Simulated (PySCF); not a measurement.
# Ways to converge the SCF of AsH (triplet)

The same problem is solved with other solver options, one edit a run.

Method: method and basis as typed in the scripts; program: PySCF 2.14.0.

4 further runs of the same task are left out: 4 that didn't finish.

## (1) Starting geometry

AsH (triplet): 2 atoms, charge 0, spin multiplicity 3.

Bond lengths: As1–H2 1.719 Å.

## (2) The run that the others are compared with

Contents of input.py:

```python
from pyscf import gto, dft
from pyscf.geomopt.geometric_solver import optimize

mol = gto.M(
    atom='As 0 0 0; H 0 0 1.719',
    basis='lanl2dz',
    ecp={'As': 'lanl2dz'},
    charge=0,
    spin=2,
    symmetry=True,
    verbose=4,
)
mf = dft.ROKS(mol, xc='olyp')
mf = mf.density_fit(auxbasis='def2-universal-jkfit')
mf.kernel()
g = mf.nuc_grad_method()
g.grid_response = True
mol_eq = optimize(g.as_scanner(), maxsteps=30)
print('optimised geometry (angstrom)')
print(mol_eq.tostring('raw'))
print('orbital energies (hartree):', mf.mo_energy[..., max(0, mol.nelec[1]-3):mol.nelec[0]+3].round(4))
```

Launch:

```console
$ OMP_NUM_THREADS=1 python input.py
```

Its log is not repeated here.

In short: at the starting geometry E(SCF) = -6.654238 Eh, 7 cycles, optimised bond 1.574 Å in 5 steps; the optimisation lowers the energy by 0.127 eV.

The triplet is typed in the script; nothing here shows that it is the ground state.

## (3) Initial guess atom

Run 1 changes initial guess: minao → atom.

Edit input.py of step 2 so:

```diff
@@ -14,2 +14,3 @@
 mf = mf.density_fit(auxbasis='def2-universal-jkfit')
+mf.init_guess = 'atom'
 mf.kernel()
```

Launch:

```console
$ OMP_NUM_THREADS=1 python input.py
```

Log:

```text
[lines on the frontier levels of each cycle are left out]
PySCF version 2.14.0

[INPUT] verbose = 4
[INPUT] num. atoms = 2
[INPUT] num. electrons = 6
[INPUT] charge = 0
[INPUT] spin (= nelec alpha-beta = 2S) = 2
[INPUT] symmetry True subgroup None
[INPUT] Mole.unit = angstrom
[INPUT] Symbol           X                Y                Z      unit          X                Y                Z       unit  Magmom
[INPUT]  1 As     0.000000000000   0.000000000000   0.000000000000 AA    0.000000000000   0.000000000000   0.000000000000 Bohr   0.0
[INPUT]  2 H      0.000000000000   0.000000000000   1.719000000000 AA    0.000000000000   0.000000000000   3.248439208127 Bohr   0.0

nuclear repulsion = 1.53920072984293
point group symmetry = Coov
symmetry origin: [0.         0.         0.09554233]
symmetry axis x: [1. 0. 0.]
symmetry axis y: [0. 1. 0.]
symmetry axis z: [0. 0. 1.]
num. orbitals of irrep A1 = 6
num. orbitals of irrep E1x = 2
num. orbitals of irrep E1y = 2
number of shells = 6
number of NR pGTOs = 16
number of NR cGTOs = 10
basis = lanl2dz
ecp = {'As': 'lanl2dz'}

******** <class 'pyscf.df.df_jk.DFSymAdaptedROKS'> ********
method = DFSymAdaptedROKS
initial guess = atom
damping factor = 0
level_shift factor = 0
DIIS = <class 'pyscf.scf.diis.CDIIS'>
diis_start_cycle = 1
diis_space = 8
diis_damp = 0
SCF conv_tol = 1e-09
SCF conv_tol_grad = None
SCF max_cycles = 50
direct_scf = False
num. doubly occ = 2  num. singly occ = 2
XC library pyscf.dft.libxc version 7.0.0
    S. Lehtola, C. Steigemann, M. J.T. Oliveira, and M. A.L. Marques.,  SoftwareX 7, 1–5 (2018)
XC functionals = olyp
    N. C. Handy and A. J. Cohen.,  Mol. Phys. 99, 403 (2001)
    C. Lee, W. Yang, and R. G. Parr.,  Phys. Rev. B 37, 785 (1988)
    B. Miehlich, A. Savin, H. Stoll, and H. Preuss.,  Chem. Phys. Lett. 157, 200 (1989)
radial grids:
    Treutler-Ahlrichs [JCP 102, 346 (1995); DOI:10.1063/1.469408] (M4) radial grids

becke partition: Becke, JCP 88, 2547 (1988); DOI:10.1063/1.454033
pruning grids: <function nwchem_prune>
grids dens level: 3
symmetrized grids: True
atomic radii adjust function: <function treutler_atomic_radii_adjust>
small_rho_cutoff = 0
Freeze 0 electrons in irreps []
    6 free electrons in irreps A1 E1x E1y
Set gradient conv threshold to 3.16228e-05
Initial guess from the superposition of atomic densities.
Spherically averaged atomic HF for {'H', 'As'}

******** <class 'pyscf.scf.atom_hf.AtomSphAverageRHF'> ********
method = AtomSphAverageRHF
initial guess = minao
damping factor = 0
level_shift factor = 0
DIIS = <class 'pyscf.scf.diis.CDIIS'>
diis_start_cycle = 1
diis_space = 8
diis_damp = 0
SCF conv_tol = 1e-09
SCF conv_tol_grad = None
SCF max_cycles = 50
direct_scf = True
direct_scf_tol = 1e-13
atom = As
Set gradient conv threshold to 3.16228e-05
Initial guess from minao.
init E= 5.75369044502016
cycle= 1 E= -5.60787323255527  delta_E= -11.4  |g|=    0  |ddm|= 3.01
cycle= 2 E= -5.63642316417299  delta_E= -0.0285  |g|=    0  |ddm|= 0.39
cycle= 3 E= -5.63657849941534  delta_E= -0.000155  |g|=    0  |ddm|= 0.0309
cycle= 4 E= -5.63658070061235  delta_E= -2.2e-06  |g|=    0  |ddm|= 0.00337
cycle= 5 E= -5.63658070061286  delta_E= -5.03e-13  |g|=    0  |ddm|= 8.53e-07
Extra cycle  E= -5.63658070061306  delta_E= -2.01e-13  |g|=    0  |ddm|= 1.09e-06
Atomic HF for atom  As  converged. SCF energy = -5.63658070061306

******** 1 electron system ********
Atomic HF for atom  H  converged. SCF energy = -0.497638539532297

tot grids = 30232
init E= -6.51878784306001
cycle= 1 E= -6.65323459207147  delta_E= -0.134  |g|= 0.0392  |ddm|= 0.84
cycle= 2 E= -6.65346932303729  delta_E= -0.000235  |g|= 0.0344  |ddm|= 0.0981
cycle= 3 E= -6.65417973477087  delta_E= -0.00071  |g|= 0.00973  |ddm|= 0.0569
cycle= 4 E= -6.65423757926835  delta_E= -5.78e-05  |g|= 0.000236  |ddm|= 0.0123
cycle= 5 E= -6.65423761126323  delta_E= -3.2e-08  |g|= 2.78e-05  |ddm|= 0.000462
cycle= 6 E= -6.65423761188333  delta_E= -6.2e-10  |g|= 7.16e-07  |ddm|= 5.9e-05
Extra cycle  E= -6.65423761188308  delta_E= 2.52e-13  |g|= 9.82e-07  |ddm|= 2.26e-06
converged SCF energy = -6.65423761188308
Create scanner for <class 'pyscf.df.grad.roks.Gradients'>
Create scanner for <class 'pyscf.df.df_jk.DFSymAdaptedROKS'>
input.py

Current date and time:

#|     Arguments passed to driver run_optimizer():      |#
logIni                    <dir>
maxiter                   30
----------------------------------------------------------
Custom engine selected.
Bonds will be generated from interatomic distances less than 1.20 times sum of covalent radii
6 internal coordinates being used (instead of 6 Cartesians)
Internal coordinate system (atoms numbered from 1):
Distance 1-2
Translation-X 1-2
Translation-Y 1-2
Translation-Z 1-2
Rotation-A 1-2
Rotation-B 1-2
Rotation-C 1-2
> ===== Optimization Info: ====
> Job type: Energy minimization
> Maximum number of optimization cycles: 30
> Initial / maximum trust radius (Angstrom): 0.100 / 0.300
> Convergence Criteria:
> Will converge when all 5 criteria are reached:
>  |Delta-E| < 1.00e-06
>  RMS-Grad  < 3.00e-04
>  Max-Grad  < 4.50e-04
>  RMS-Disp  < 1.20e-03
>  Max-Disp  < 1.80e-03
> === End Optimization Info ===

Geometry optimization cycle 1
Cartesian coordinates (Angstrom)
 Atom        New coordinates             dX        dY        dZ
  As   0.000000   0.000000   0.000000    0.000000  0.000000  0.000000
   H   0.000000   0.000000   1.719000    0.000000  0.000000  0.000000

WARN: Mole.unit (angstrom) is changed to Bohr

New geometry
   1 As     0.000000000000   0.000000000000   0.000000000000 AA    0.000000000000   0.000000000000   0.000000000000 Bohr
   2 H      0.000000000000   0.000000000000   1.719000000000 AA    0.000000000000   0.000000000000   3.248439208127 Bohr

******** <class 'pyscf.scf.hf.DFSymAdaptedROKS_Scanner'> ********
method = DFSymAdaptedROKS_Scanner
initial guess = atom
damping factor = 0
level_shift factor = 0
DIIS = <class 'pyscf.scf.diis.CDIIS'>
diis_start_cycle = 1
diis_space = 8
diis_damp = 0
SCF conv_tol = 1e-09
SCF conv_tol_grad = None
SCF max_cycles = 50
direct_scf = False
num. doubly occ = 2  num. singly occ = 2
XC library pyscf.dft.libxc version 7.0.0
    S. Lehtola, C. Steigemann, M. J.T. Oliveira, and M. A.L. Marques.,  SoftwareX 7, 1–5 (2018)
XC functionals = olyp
    N. C. Handy and A. J. Cohen.,  Mol. Phys. 99, 403 (2001)
    C. Lee, W. Yang, and R. G. Parr.,  Phys. Rev. B 37, 785 (1988)
    B. Miehlich, A. Savin, H. Stoll, and H. Preuss.,  Chem. Phys. Lett. 157, 200 (1989)
radial grids:
    Treutler-Ahlrichs [JCP 102, 346 (1995); DOI:10.1063/1.469408] (M4) radial grids

becke partition: Becke, JCP 88, 2547 (1988); DOI:10.1063/1.454033
pruning grids: <function nwchem_prune>
grids dens level: 3
symmetrized grids: True
atomic radii adjust function: <function treutler_atomic_radii_adjust>
small_rho_cutoff = 0
Freeze 0 electrons in irreps []
    6 free electrons in irreps A1 E1x E1y
Set gradient conv threshold to 3.16228e-05
tot grids = 30232
init E= -6.65423761188308
cycle= 1 E= -6.65423761188258  delta_E= 4.99e-13  |g|= 1.33e-06  |ddm|= 2.93e-06
Extra cycle  E= -6.65423761188166  delta_E= 9.2e-13  |g|= 1.8e-06  |ddm|= 3.97e-06
converged SCF energy = -6.65423761188166

******** <class 'pyscf.grad.rhf.Gradients_Scanner'> for <class 'pyscf.scf.hf.DFSymAdaptedROKS_Scanner'> ********
unit = Eh/Bohr
grid_response = True
--------------- DFSymAdaptedROKS_Scanner gradients ---------------
         x                y                z
0 As     0.0000000000     0.0000000000    -0.0306231858
1 H     0.0000000000     0.0000000000     0.0306231858
----------------------------------------------
cycle 1: E = -6.65423761188  dE = -6.65424  norm(grad) = 0.0433077
Step    0 : Gradient = 3.062e-02/3.062e-02 (rms/max) Energy = -6.6542376119
Hessian Eigenvalues: 5.00000e-02 5.00000e-02 5.00000e-02 ... 5.00000e-02 5.00000e-02 9.99851e-02

Geometry optimization cycle 2
Cartesian coordinates (Angstrom)
 Atom        New coordinates             dX        dY        dZ
  As   0.000000   0.000000   0.081038    0.000000  0.000000  0.081038
   H   0.000000   0.000000   1.637962    0.000000  0.000000 -0.081038
New geometry
   1 As     0.000000000000   0.000000000000   0.081037553822 AA    0.000000000000   0.000000000000   0.153138782528 Bohr
   2 H      0.000000000000   0.000000000000   1.637962446178 AA    0.000000000000   0.000000000000   3.095300425600 Bohr

******** <class 'pyscf.scf.hf.DFSymAdaptedROKS_Scanner'> ********
method = DFSymAdaptedROKS_Scanner
initial guess = atom
damping factor = 0
level_shift factor = 0
DIIS = <class 'pyscf.scf.diis.CDIIS'>
diis_start_cycle = 1
diis_space = 8
diis_damp = 0
SCF conv_tol = 1e-09
SCF conv_tol_grad = None
SCF max_cycles = 50
direct_scf = False
num. doubly occ = 2  num. singly occ = 2
XC library pyscf.dft.libxc version 7.0.0
    S. Lehtola, C. Steigemann, M. J.T. Oliveira, and M. A.L. Marques.,  SoftwareX 7, 1–5 (2018)
XC functionals = olyp
    N. C. Handy and A. J. Cohen.,  Mol. Phys. 99, 403 (2001)
    C. Lee, W. Yang, and R. G. Parr.,  Phys. Rev. B 37, 785 (1988)
    B. Miehlich, A. Savin, H. Stoll, and H. Preuss.,  Chem. Phys. Lett. 157, 200 (1989)
radial grids:
    Treutler-Ahlrichs [JCP 102, 346 (1995); DOI:10.1063/1.469408] (M4) radial grids

becke partition: Becke, JCP 88, 2547 (1988); DOI:10.1063/1.454033
pruning grids: <function nwchem_prune>
grids dens level: 3
symmetrized grids: True
atomic radii adjust function: <function treutler_atomic_radii_adjust>
small_rho_cutoff = 0
Freeze 0 electrons in irreps []
    6 free electrons in irreps A1 E1x E1y
Set gradient conv threshold to 3.16228e-05
tot grids = 30232
init E= -6.68470095981391
cycle= 1 E= -6.65786359958354  delta_E= 0.0268  |g|= 0.0381  |ddm|= 0.0826
cycle= 2 E= -6.65790415370994  delta_E= -4.06e-05  |g|= 0.0391  |ddm|= 0.131
cycle= 3 E= -6.65880520654265  delta_E= -0.000901  |g|= 0.00214  |ddm|= 0.0601
cycle= 4 E= -6.65880820576347  delta_E= -3e-06  |g|= 4.38e-05  |ddm|= 0.00337
cycle= 5 E= -6.65880820716311  delta_E= -1.4e-09  |g|= 5.29e-06  |ddm|= 8.93e-05
cycle= 6 E= -6.6588082071829  delta_E= -1.98e-11  |g|= 1.87e-07  |ddm|= 9.34e-06
Extra cycle  E= -6.65880820718291  delta_E= -8.88e-15  |g|= 1.92e-07  |ddm|= 6.81e-07
converged SCF energy = -6.65880820718291

******** <class 'pyscf.grad.rhf.Gradients_Scanner'> for <class 'pyscf.scf.hf.DFSymAdaptedROKS_Scanner'> ********
unit = Eh/Bohr
grid_response = True
--------------- DFSymAdaptedROKS_Scanner gradients ---------------
         x                y                z
0 As     0.0000000000     0.0000000000     0.0051426993
1 H     0.0000000000     0.0000000000    -0.0051426993
----------------------------------------------
cycle 2: E = -6.65880820718  dE = -0.0045706  norm(grad) = 0.00727288
Step    1 : Displace = 8.104e-02/8.104e-02 (rms/max) Trust = 1.000e-01 (=) Grad = 5.143e-03/5.143e-03 (rms/max) E (change) = -6.6588082072 (-4.571e-03) Quality = 0.975
Hessian Eigenvalues: 5.00000e-02 5.00000e-02 5.00000e-02 ... 5.00000e-02 5.00000e-02 1.16776e-01

Geometry optimization cycle 3
Cartesian coordinates (Angstrom)
 Atom        New coordinates             dX        dY        dZ
  As   0.000000   0.000000   0.069385    0.000000  0.000000 -0.011652
   H   0.000000   0.000000   1.649615    0.000000  0.000000  0.011652
New geometry
   1 As     0.000000000000   0.000000000000   0.069385339185 AA    0.000000000000   0.000000000000   0.131119288119 Bohr
   2 H      0.000000000000   0.000000000000   1.649614660815 AA    0.000000000000   0.000000000000   3.117319920009 Bohr

******** <class 'pyscf.scf.hf.DFSymAdaptedROKS_Scanner'> ********
method = DFSymAdaptedROKS_Scanner
initial guess = atom
damping factor = 0
level_shift factor = 0
DIIS = <class 'pyscf.scf.diis.CDIIS'>
diis_start_cycle = 1
diis_space = 8
diis_damp = 0
SCF conv_tol = 1e-09
SCF conv_tol_grad = None
SCF max_cycles = 50
direct_scf = False
num. doubly occ = 2  num. singly occ = 2
XC library pyscf.dft.libxc version 7.0.0
    S. Lehtola, C. Steigemann, M. J.T. Oliveira, and M. A.L. Marques.,  SoftwareX 7, 1–5 (2018)
XC functionals = olyp
    N. C. Handy and A. J. Cohen.,  Mol. Phys. 99, 403 (2001)
    C. Lee, W. Yang, and R. G. Parr.,  Phys. Rev. B 37, 785 (1988)
    B. Miehlich, A. Savin, H. Stoll, and H. Preuss.,  Chem. Phys. Lett. 157, 200 (1989)
radial grids:
    Treutler-Ahlrichs [JCP 102, 346 (1995); DOI:10.1063/1.469408] (M4) radial grids

becke partition: Becke, JCP 88, 2547 (1988); DOI:10.1063/1.454033
pruning grids: <function nwchem_prune>
grids dens level: 3
symmetrized grids: True
atomic radii adjust function: <function treutler_atomic_radii_adjust>
small_rho_cutoff = 0
Freeze 0 electrons in irreps []
    6 free electrons in irreps A1 E1x E1y
Set gradient conv threshold to 3.16228e-05
tot grids = 30232
init E= -6.65493116356019
cycle= 1 E= -6.65885901050409  delta_E= -0.00393  |g|= 0.00577  |ddm|= 0.0126
cycle= 2 E= -6.65885844854723  delta_E= 5.62e-07  |g|= 0.00604  |ddm|= 0.0194
cycle= 3 E= -6.65888045130439  delta_E= -2.2e-05  |g|= 0.000338  |ddm|= 0.00907
cycle= 4 E= -6.65888052401552  delta_E= -7.27e-08  |g|= 1.01e-05  |ddm|= 0.000509
cycle= 5 E= -6.65888052409183  delta_E= -7.63e-11  |g|= 1.12e-06  |ddm|= 2.11e-05
Extra cycle  E= -6.65888052409176  delta_E= 6.93e-14  |g|= 1.24e-06  |ddm|= 4.03e-06
converged SCF energy = -6.65888052409176

******** <class 'pyscf.grad.rhf.Gradients_Scanner'> for <class 'pyscf.scf.hf.DFSymAdaptedROKS_Scanner'> ********
unit = Eh/Bohr
grid_response = True
--------------- DFSymAdaptedROKS_Scanner gradients ---------------
         x                y                z
0 As     0.0000000000     0.0000000000    -0.0017402509
1 H     0.0000000000     0.0000000000     0.0017402509
----------------------------------------------
cycle 3: E = -6.65888052409  dE = -7.23169e-05  norm(grad) = 0.00246109
Step    2 : Displace = 1.165e-02/1.165e-02 (rms/max) Trust = 1.414e-01 (+) Grad = 1.740e-03/1.740e-03 (rms/max) E (change) = -6.6588805241 (-7.232e-05) Quality = 0.639
Hessian Eigenvalues: 5.00000e-02 5.00000e-02 5.00000e-02 ... 5.00000e-02 5.00000e-02 1.56292e-01

Geometry optimization cycle 4
Cartesian coordinates (Angstrom)
 Atom        New coordinates             dX        dY        dZ
  As   0.000000   0.000000   0.072331    0.000000  0.000000  0.002946
   H   0.000000   0.000000   1.646669    0.000000  0.000000 -0.002946
New geometry
   1 As     0.000000000000   0.000000000000   0.072331427192 AA    0.000000000000   0.000000000000   0.136686587591 Bohr
   2 H      0.000000000000   0.000000000000   1.646668572808 AA    0.000000000000   0.000000000000   3.111752620536 Bohr

******** <class 'pyscf.scf.hf.DFSymAdaptedROKS_Scanner'> ********
method = DFSymAdaptedROKS_Scanner
initial guess = atom
damping factor = 0
level_shift factor = 0
DIIS = <class 'pyscf.scf.diis.CDIIS'>
diis_start_cycle = 1
diis_space = 8
diis_damp = 0
SCF conv_tol = 1e-09
SCF conv_tol_grad = None
SCF max_cycles = 50
direct_scf = False
num. doubly occ = 2  num. singly occ = 2
XC library pyscf.dft.libxc version 7.0.0
    S. Lehtola, C. Steigemann, M. J.T. Oliveira, and M. A.L. Marques.,  SoftwareX 7, 1–5 (2018)
XC functionals = olyp
    N. C. Handy and A. J. Cohen.,  Mol. Phys. 99, 403 (2001)
    C. Lee, W. Yang, and R. G. Parr.,  Phys. Rev. B 37, 785 (1988)
    B. Miehlich, A. Savin, H. Stoll, and H. Preuss.,  Chem. Phys. Lett. 157, 200 (1989)
radial grids:
    Treutler-Ahlrichs [JCP 102, 346 (1995); DOI:10.1063/1.469408] (M4) radial grids

becke partition: Becke, JCP 88, 2547 (1988); DOI:10.1063/1.454033
pruning grids: <function nwchem_prune>
grids dens level: 3
symmetrized grids: True
atomic radii adjust function: <function treutler_atomic_radii_adjust>
small_rho_cutoff = 0
Freeze 0 electrons in irreps []
    6 free electrons in irreps A1 E1x E1y
Set gradient conv threshold to 3.16228e-05
tot grids = 30232
init E= -6.65988073170422
cycle= 1 E= -6.65888927671085  delta_E= 0.000991  |g|= 0.00144  |ddm|= 0.00315
cycle= 2 E= -6.65888926408584  delta_E= 1.26e-08  |g|= 0.0015  |ddm|= 0.00488
cycle= 3 E= -6.65889062001264  delta_E= -1.36e-06  |g|= 8.34e-05  |ddm|= 0.00227
cycle= 4 E= -6.65889062446688  delta_E= -4.45e-09  |g|= 2.33e-06  |ddm|= 0.000127
cycle= 5 E= -6.65889062447087  delta_E= -4e-12  |g|= 2.37e-07  |ddm|= 4.77e-06
Extra cycle  E= -6.65889062447087  delta_E= 1.78e-15  |g|= 2.64e-07  |ddm|= 8.58e-07
converged SCF energy = -6.65889062447087

******** <class 'pyscf.grad.rhf.Gradients_Scanner'> for <class 'pyscf.scf.hf.DFSymAdaptedROKS_Scanner'> ********
unit = Eh/Bohr
grid_response = True
--------------- DFSymAdaptedROKS_Scanner gradients ---------------
         x                y                z
0 As     0.0000000000     0.0000000000    -0.0000663318
1 H     0.0000000000     0.0000000000     0.0000663318
----------------------------------------------
cycle 4: E = -6.65889062447  dE = -1.01004e-05  norm(grad) = 9.38074e-05
Step    3 : Displace = 2.946e-03/2.946e-03 (rms/max) Trust = 1.414e-01 (=) Grad = 6.633e-05/6.633e-05 (rms/max) E (change) = -6.6588906245 (-1.010e-05) Quality = 1.043
Hessian Eigenvalues: 5.00000e-02 5.00000e-02 5.00000e-02 ... 5.00000e-02 5.00000e-02 1.50335e-01

Geometry optimization cycle 5
Cartesian coordinates (Angstrom)
 Atom        New coordinates             dX        dY        dZ
  As   0.000000   0.000000   0.072448    0.000000  0.000000  0.000117
   H   0.000000   0.000000   1.646552    0.000000  0.000000 -0.000117
New geometry
   1 As     0.000000000000   0.000000000000   0.072448170804 AA    0.000000000000   0.000000000000   0.136907201046 Bohr
   2 H      0.000000000000   0.000000000000   1.646551829196 AA    0.000000000000   0.000000000000   3.111532007082 Bohr

******** <class 'pyscf.scf.hf.DFSymAdaptedROKS_Scanner'> ********
method = DFSymAdaptedROKS_Scanner
initial guess = atom
damping factor = 0
level_shift factor = 0
DIIS = <class 'pyscf.scf.diis.CDIIS'>
diis_start_cycle = 1
diis_space = 8
diis_damp = 0
SCF conv_tol = 1e-09
SCF conv_tol_grad = None
SCF max_cycles = 50
direct_scf = False
num. doubly occ = 2  num. singly occ = 2
XC library pyscf.dft.libxc version 7.0.0
    S. Lehtola, C. Steigemann, M. J.T. Oliveira, and M. A.L. Marques.,  SoftwareX 7, 1–5 (2018)
XC functionals = olyp
    N. C. Handy and A. J. Cohen.,  Mol. Phys. 99, 403 (2001)
    C. Lee, W. Yang, and R. G. Parr.,  Phys. Rev. B 37, 785 (1988)
    B. Miehlich, A. Savin, H. Stoll, and H. Preuss.,  Chem. Phys. Lett. 157, 200 (1989)
radial grids:
    Treutler-Ahlrichs [JCP 102, 346 (1995); DOI:10.1063/1.469408] (M4) radial grids

becke partition: Becke, JCP 88, 2547 (1988); DOI:10.1063/1.454033
pruning grids: <function nwchem_prune>
grids dens level: 3
symmetrized grids: True
atomic radii adjust function: <function treutler_atomic_radii_adjust>
small_rho_cutoff = 0
Freeze 0 electrons in irreps []
    6 free electrons in irreps A1 E1x E1y
Set gradient conv threshold to 3.16228e-05
tot grids = 30232
init E= -6.65892996131731
cycle= 1 E= -6.65889063683094  delta_E= 3.93e-05  |g|= 5.76e-05  |ddm|= 0.000125
cycle= 2 E= -6.6588906368077  delta_E= 2.32e-11  |g|= 6e-05  |ddm|= 0.000195
cycle= 3 E= -6.65889063896606  delta_E= -2.16e-09  |g|= 3.3e-06  |ddm|= 9.04e-05
cycle= 4 E= -6.65889063897304  delta_E= -6.98e-12  |g|= 9.43e-08  |ddm|= 5.03e-06
Extra cycle  E= -6.65889063897305  delta_E= -7.11e-15  |g|= 2.75e-08  |ddm|= 2.58e-07
converged SCF energy = -6.65889063897305

******** <class 'pyscf.grad.rhf.Gradients_Scanner'> for <class 'pyscf.scf.hf.DFSymAdaptedROKS_Scanner'> ********
unit = Eh/Bohr
grid_response = True
--------------- DFSymAdaptedROKS_Scanner gradients ---------------
         x                y                z
0 As     0.0000000000     0.0000000000     0.0000009171
1 H     0.0000000000     0.0000000000    -0.0000009171
----------------------------------------------
cycle 5: E = -6.65889063897  dE = -1.45022e-08  norm(grad) = 1.29696e-06
Step    4 : Displace = 1.167e-04/1.167e-04 (rms/max) Trust = 2.000e-01 (+) Grad = 9.171e-07/9.171e-07 (rms/max) E (change) = -6.6588906390 (-1.450e-08) Quality = 0.991
Hessian Eigenvalues: 5.00000e-02 5.00000e-02 5.00000e-02 ... 5.00000e-02 5.00000e-02 1.50335e-01
Converged! =D

    #| If this code has benefited your research, please support us by citing: |#
    #| Wang, L.-P.; Song, C.C. (2016) "Geometry optimization made simple with |#
    #| translation and rotation coordinates", J. Chem, Phys. 144, 214108.     |#
    #|                                     |#
optimised geometry (angstrom)
As          0.00000000        0.00000000        0.07244817
H           0.00000000        0.00000000        1.64655183
orbital energies (hartree): [-0.5117 -0.2813 -0.173  -0.173  -0.0115  0.3463  0.3503]
```

Run time: 5.8 s. Hardware: 1 thread of Arm Neoverse N1, shared host.

Result: at the starting geometry E(SCF) = -6.654238 Eh (no change), 6 cycles, optimised bond 1.574 Å in 5 steps; the optimisation lowers the energy by 0.127 eV.

Relaxation path:

| step | energy from step 1 (hartree) |
| --- | --- |
| 1 | 0.000000 |
| 2 | -0.004571 |
| 3 | -0.004643 |
| 4 | -0.004653 |
| 5 | -0.004653 |

The bond:

```csv
bond,before (Å),after (Å),change (Å)
As1–H2,1.719,1.574,-0.145
```

(Part 1 of 2 ends here.)
